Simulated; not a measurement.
## NbTe: the effect of target pressure

Crystal: NbTe.

```
CELL_PARAMETERS angstrom
3.70297 0.00000 0.00000
-1.85149 3.20687 0.00000
0.00000 0.00000 3.69421
ATOMIC_POSITIONS crystal
Te 0.66667 0.33333 0.00000
Nb 0.00000 0.00000 0.50000
```

The cell comes from a database or a generator and needn't be the stable form of this composition.

Alike in all runs:

```yaml
Program: an electronic-structure code
Task: relaxation of cell and atoms
Functional: PBEsol
Potentials_or_basis: built-in PAW
Cutoff: "420 eV (not typed: the program's choice for these potentials)"
k_mesh: 8 × 8 × 7
Occupations: fermi-dirac, width 0.05 eV
Spin: no spin polarisation
```

Each run relaxes the cell or the atoms first.

**Question.** One run gave: relaxed volume 17.71 Å³/atom. Which target pressure did it use?
A. 20 GPa
B. 0 GPa
C. 5 GPa
D. 2 GPa
E. 30 GPa

**Answer.** E.

| target pressure | relaxed volume (Å³/atom) |
| --- | --- |
| 0 GPa | 20.96 |
| 2 GPa | 20.65 |
| 5 GPa | 20.22 |
| 10 GPa | 19.60 |
| 20 GPa | 18.59 |
| 30 GPa | 17.71 |

Caveats: the plane-wave basis is chosen anew once the cell has moved, so the energies of steps on either side of that aren't comparable; the PAW data sets come from PBE, with cores solved anew for the run's functional, which leaves a small shift of forces and pressure; the volume moved by over 15 % (some runs).

Runs at the PBE level aren't shown here.

Run times: 6 timed runs behind this (PBEsol cell relaxation; inputs of 2 atoms) needed 12 to 17 s of wall time each (median 12 s), on 2 threads of Arm Neoverse V1. Launch command: `dft run input.yaml --threads 2 --pin off --max-ram 5632MiB --backend cpu --events-out ev --progress --plain --runs-dir out`. The hosts were shared, and the program was a development build.
